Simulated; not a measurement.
# Cs: stress in a strained cell

Aim: deform Cs (x and y strained by -1 %, z held) and compute stress, forces and field gradients with LAPW, PAW and all-electron datasets made for the crystal.

Program: an electronic-structure code. Level of theory: DFT PBE, scalar-relativistic. These are calculated values, not measurements.

2 further runs of the same task are left out: 2 that didn't finish. Runs told in other sessions of the task aren't counted.

### Step 1. The starting structure

The structure is cubic, space group Im-3m (No. 229). Conventional cell: a = 6.045 Å, b = 6.045 Å, c = 6.045 Å, α = 90.00°, β = 90.00°, γ = 90.00°.

Structure file:

```cif
data_structure
_symmetry_space_group_name_H-M 'Im-3m'
_symmetry_Int_Tables_number 229
_cell_length_a 6.0450
_cell_length_b 6.0450
_cell_length_c 6.0450
_cell_angle_alpha 90.000
_cell_angle_beta 90.000
_cell_angle_gamma 90.000
_cell_volume 220.90
loop_
_atom_site_label
_atom_site_type_symbol
_atom_site_symmetry_multiplicity
_atom_site_Wyckoff_symbol
_atom_site_fract_x
_atom_site_fract_y
_atom_site_fract_z
_atom_site_occupancy
Cs1 Cs 2 a 0.00000 0.00000 0.00000 1
```

The file gives the conventional cell by its symmetry; the runs use the cell typed in the input.

### Step 2. The deformed structure

Space group Im-3m before, I4/mmm after.

### Step 3. Full-potential LAPW

Contents of input.yaml:

```yaml
crystal:
  lattice:
    - [-2.992275, 2.992275, 3.0225]
    - [2.992275, -2.992275, 3.0225]
    - [2.992275, 2.992275, -3.0225]
  atoms:
    - { symbol: Cs, position: [0.0, 0.0, 0.0] }
kpoints:
  mp_grid: { grid: [9, 9, 9] }
scf:
  occupations: { method: fermi_dirac, width: 0.05 }
hamiltonian:
  xc: pbe
  pseudopotentials: { kind: all_electron, lapw: { basis_error: 0.001 } }
output:
  forces: true
  stress: true
  eigenvalues: true
```

The run is started by

```sh
> dft run input.yaml --threads 1 --pin off --max-ram 2048MiB --backend cpu --events-out ev --progress --plain --runs-dir out
```

The log of the run, shortened:

```text
LAPW: plane waves up to 3.524 Å⁻¹, error target 1.0e-3 eV per atom; small_component_spin mean_spin; Cs in spheres of 2.600 Å, 19 of its electrons in bands, Dirac shells []
[...]
Pseudopotentials: kind: all_electron
Pseudopotential: Cs, LAPW, valence charge 19, Koelling and Harmon's equation, gaussian nucleus
Functional definition: PBE
[...]
Crystal: 1 atoms, lattice volume = 108.250 Å³
Basis set: ecut = 47.3112782938588 eV, 79 PW (Γ), exchange–correlation at level 2
Bands: 14, of which v1, the nominal top of the filled ones, is band 10 counted from 1 (9 counted from 0)
Symmetry: 16 space group operations
Space group: I4/mmm (ITA 139), of the structure as read, at distance tolerance 4.8e-5 Å
k-points: 75 of 729
[...]
SCF iter   1: F=—  HF=-211885.552054 eV  |F-HF|=—  |Δ(HF+E_count)|=         —  Δρ=8.77e-4  dr2=2.15e-3  ethr=1.13e-5  ⟨swp⟩=5.1  Hψ=7552  notcnv=0
[...]
SCF iter   7: F=-211885.552947 eV  HF=-211885.552947 eV  |F-HF|=5.65e-8  |Δ(HF+E_count)|=   5.91e-7  Δρ=5.23e-6  dr2=6.16e-8  ethr=7.69e-9  ⟨swp⟩=2.8  Hψ=3497  notcnv=0
[...]
SCF converged after 7 iterations
Free energy (F): -211885.552947 eV
[...]
E sigma→0 (E₀):  -211885.548036 eV
Entropy (-TS):   -0.009822 eV (-9.822 meV/atom)
Fermi energy:    3.652050 eV
[...]
--- Forces (eV/Å), atoms counted from 1 ---
  atom   1  Cs    -0.00000000    -0.00000000    -0.00000000
[...]
--- Stress (GPa, compression-positive) ---
        0.171343       0.000000      -0.000000
        0.000000       0.171343       0.000000
       -0.000000       0.000000       0.169458
  P = ⅓ Tr σ = 0.1707 GPa (1.707 kbar)
--- Band table (eV; the first three rows and the last of 75) ---
  k-point 0: bands = ["-67.6381", "-67.6381", "-67.6381", "-67.6381", "-67.6380", "-20.1729", "-6.9073", "-6.9073", "-6.9073", "1.9106", "6.1642", "6.1642", "6.2076", "7.0482"]
[...]
```

Run time: 2.1 s. Hardware: 1 thread of Intel Xeon 6975P-C (Granite Rapids), shared host; peak memory 0.27 GiB.

Read from it: pressure 0.17 GPa; no gap.

### Step 4. Frozen-core PAW

input.yaml, as its differences from that of step 3:

```diff
@@ -13,3 +13,3 @@
   xc: pbe
-  pseudopotentials: { kind: all_electron, lapw: { basis_error: 0.001 } }
+  pseudopotentials: { kind: paw }
 output:
@@ -18 +18,2 @@
   eigenvalues: true
+  efg: { contact_densities: true }
```

The run is started by

```sh
> dft run input.yaml --threads 1 --pin off --max-ram 2048MiB --backend cpu --events-out ev --progress --plain --runs-dir out
```

The log of the run, shortened:

```text
Cs: output.efg is read without spin–orbit coupling, which moves field gradients at and beside such atoms by some per cent and up to a factor of two; PAW files take it under magnetization.noncollinear and magnetization.spin_orbit
[...]
Pseudopotentials: kind: paw
Pseudopotential: Cs, paw, valence charge 9, recommended cutoff 420 eV (normal)
Functional definition: PBE
[...]
Crystal: 1 atoms, lattice volume = 108.250 Å³
Basis set: ecut = 420 eV, 2123 PW (Γ), exchange–correlation on 72×72×72 points (8 copies of the dense FFT grid, shifted against one another)
Bands: 9, of which v1, the nominal top of the filled ones, is band 5 counted from 1 (4 counted from 0)
Symmetry: 16 space group operations
Space group: I4/mmm (ITA 139), of the structure as read, at distance tolerance 4.8e-5 Å
k-points: 75 of 729
[...]
SCF converged after 6 iterations
Free energy (F): -5670.766517 eV
[...]
E sigma→0 (E₀):  -5670.761607 eV
Entropy (-TS):   -0.009821 eV (-9.821 meV/atom)
Fermi energy:    2.496946 eV
[...]
--- Forces (eV/Å), atoms counted from 1 ---
  atom   1  Cs     0.00000000     0.00000000    -0.00000000
[...]
--- Stress (GPa, compression-positive) ---
        0.170633      -0.000000       0.000000
       -0.000000       0.170633       0.000000
        0.000000       0.000000       0.168749
  P = ⅓ Tr σ = 0.1700 GPa (1.700 kbar)
--- PAW observables at the nuclei: V_zz in 10²¹ V/m², potentials from the cell's mean, atoms counted from 1 ---
  atom   1  Cs V_zz =    -0.009007   η = 0.0000   by run symmetry: allowed
            electrostatic potential = -9367.617530 V   contact ρ = 1900633.749435 e/Å³
--- Band table (eV; the first three rows and the last of 75) ---
  k-point 0: bands = ["-21.3271", "-8.0619", "-8.0619", "-8.0619", "0.7556", "5.0091", "5.0091", "5.0524", "5.8935"]
[...]
```

It took 2.7 s on 1 thread of Intel Xeon 6975P-C (Granite Rapids), shared host; peak memory 0.49 GiB.

This run gives: pressure 0.17 GPa; no gap.

### Step 5. All-electron PAW on datasets made for the crystal

input.yaml, as its differences from that of step 4:

```diff
@@ -13,3 +13,3 @@
   xc: pbe
-  pseudopotentials: { kind: paw }
+  pseudopotentials: { kind: all_electron, datasets: crystal }
 output:
```

The run is started by

```sh
> dft run input.yaml --threads 1 --pin off --max-ram 2048MiB --backend cpu --events-out ev --progress --plain --runs-dir out
```

The log of the run, shortened:

```text
[...]
Cs: output.efg is read without spin–orbit coupling, which moves field gradients at and beside such atoms by some per cent and up to a factor of two; PAW files take it under magnetization.noncollinear and magnetization.spin_orbit
[...]
Pseudopotentials: kind: all_electron
Pseudopotential: Cs, paw, valence charge 9, recommended cutoff 160 eV (normal), Koelling and Harmon's equation, gaussian nucleus
Functional definition: PBE
[...]
Crystal: 1 atoms, lattice volume = 108.250 Å³
Basis set: ecut = 160 eV, 531 PW (Γ), exchange–correlation on 48×48×48 points (8 copies of the dense FFT grid, shifted against one another)
Bands: 9, of which v1, the nominal top of the filled ones, is band 5 counted from 1 (4 counted from 0)
Symmetry: 16 space group operations
Space group: I4/mmm (ITA 139), of the structure as read, at distance tolerance 4.8e-5 Å
k-points: 75 of 729
[...]
In the spheres:  the bands' charges fall short by 1.4e-6 e at most (sound up to 1e-3)
Fermi energy:    3.652136 eV
[...]
  The terms above E_closure are by the made datasets' own strengths, without shells solved beside the bands.
--- Forces (eV/Å), atoms counted from 1 ---
  atom   1  Cs    -0.00000000     0.00000000     0.00000000
[...]
--- Stress (GPa, compression-positive) ---
        0.170991       0.000000      -0.000000
        0.000000       0.170991      -0.000000
        0.000000       0.000000       0.169110
  P = ⅓ Tr σ = 0.1704 GPa (1.704 kbar)
--- PAW observables at the nuclei: V_zz in 10²¹ V/m², potentials from the cell's mean, atoms counted from 1 ---
  atom   1  Cs V_zz =    -0.008907   η = 0.0000   by run symmetry: allowed
            electrostatic potential = -9367.606991 V   contact ρ = 1900337.762689 e/Å³
--- Band table (eV; the first three rows and the last of 75) ---
  k-point 0: bands = ["-20.1726", "-6.9072", "-6.9071", "-6.9071", "1.9107", "6.1638", "6.1638"]
[...]
```

Wall time 3.3 s (1 thread of Intel Xeon 6975P-C (Granite Rapids), shared host); peak memory 0.4 GiB.

This run gives: pressure 0.17 GPa; no gap.

### Step 6. Side by side

Stress (GPa, compression positive):

| method | xx | yy | zz | yz | xz | xy |
| --- | --- | --- | --- | --- | --- | --- |
| LAPW | 0.17 | 0.17 | 0.17 | 0.00 | 0.00 | 0.00 |
| PAW | 0.17 | 0.17 | 0.17 | 0.00 | 0.00 | 0.00 |
| crystal datasets | 0.17 | 0.17 | 0.17 | 0.00 | 0.00 | 0.00 |

```
          method  pressure (GPa)  Vzz Cs (10²¹ V/m²)  SCF cycles, by the record's count   time
            LAPW            0.17                   –                                  7  2.1 s
             PAW            0.17               -0.01                                  6  2.7 s
crystal datasets            0.17               -0.01                                  8  3.3 s
```

### Step 7. Results

```
                                 quantity                                           value
                                 pressure  LAPW 0.17, PAW 0.17, crystal datasets 0.17 GPa
largest shear or deviatoric stress (LAPW)                                        0.00 GPa
```

The largest part of the stress beyond the pressure is 0.00 GPa in size, in the zz component. No run of the undeformed cell stands beside it, so pressure and stress hold what the given cell had before the change, as far as its symmetry allows. PAW: stress within 0.01 GPa of LAPW. Crystal datasets: stress within 0.01 GPa of LAPW. Spin-orbit coupling is left out, though the cell holds Cs; in elements this heavy it can shift bands and gaps by tenths of an eV.
